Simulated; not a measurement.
# MgO2: the cost of one run

Computed with an electronic-structure code (DFT PBE, scalar-relativistic, plane waves, PAW, unless a step's input says otherwise).

**1. Starting point**

The structure is cubic, space group Pa-3 (No. 205). The conventional cell has a = 4.829 Å, b = 4.829 Å, c = 4.829 Å, α = 90.00°, β = 90.00°, γ = 90.00°. Mg (site symmetry -3) is surrounded by 6 O at 2.07 Å. Around O (site symmetry 3) lie 1 O at 1.50 Å and 3 Mg at 2.07 Å.

As a file:

```cif
data_structure
_symmetry_space_group_name_H-M 'Pa-3'
_symmetry_Int_Tables_number 205
_cell_length_a 4.8286
_cell_length_b 4.8286
_cell_length_c 4.8286
_cell_angle_alpha 90.000
_cell_angle_beta 90.000
_cell_angle_gamma 90.000
_cell_volume 112.58
loop_
_atom_site_label
_atom_site_type_symbol
_atom_site_symmetry_multiplicity
_atom_site_Wyckoff_symbol
_atom_site_fract_x
_atom_site_fract_y
_atom_site_fract_z
_atom_site_occupancy
Mg1 Mg 4 a 0.00000 0.50000 0.50000 1
O1 O 8 c 0.41058 0.08942 0.91058 1
```

The structure rests on an entry of the Materials Project (structure only); cell or positions may have been set otherwise for this series.

**2. Cell and atoms relaxed at 0 GPa**

The input, input.yaml:

```yaml
crystal:
  lattice:
    - [4.82861247, 0.0, 0.0]
    - [0.0, 4.82861247, 0.0]
    - [0.0, 0.0, 4.82861247]
  atoms:
    - { symbol: Mg, position: [0.0, 0.5, 0.5] }
    - { symbol: Mg, position: [0.5, 0.5, 0.0] }
    - { symbol: Mg, position: [0.5, 0.0, 0.5] }
    - { symbol: Mg, position: [0.0, 0.0, 0.0] }
    - { symbol: O, position: [0.41057556, 0.08942444, 0.91057556] }
    - { symbol: O, position: [0.08942444, 0.91057556, 0.41057556] }
    - { symbol: O, position: [0.91057556, 0.41057556, 0.08942444] }
    - { symbol: O, position: [0.58942444, 0.58942444, 0.58942444] }
    - { symbol: O, position: [0.41057556, 0.41057556, 0.41057556] }
    - { symbol: O, position: [0.08942444, 0.58942444, 0.91057556] }
    - { symbol: O, position: [0.91057556, 0.08942444, 0.58942444] }
    - { symbol: O, position: [0.58942444, 0.91057556, 0.08942444] }
scf:
  occupations: { method: fixed }
output:
  forces: true
  stress: true
  eigenvalues: true
  write_density: true
  write_potential: true
  elf: true
  volumetric_format: npy
hamiltonian:
  xc: pbe
basis:
  ecutwfc: 600
kpoints:
  mp_grid: { grid: [5, 5, 5] }
relax:
  f_tol: 0.003
  max_steps: 60
  cell: { stress_tol: 0.03, p_target: 0 }
```

Command:

```
dft run input.yaml --threads 4 --pin off --max-ram 10240MiB --backend cpu --events-out ev --progress --plain --runs-dir out
```

Q: Estimate wall time and peak memory on 4 threads of Intel Xeon at 2.70GHz, shared host.

About 15 s, with a peak of 0.6 GiB.
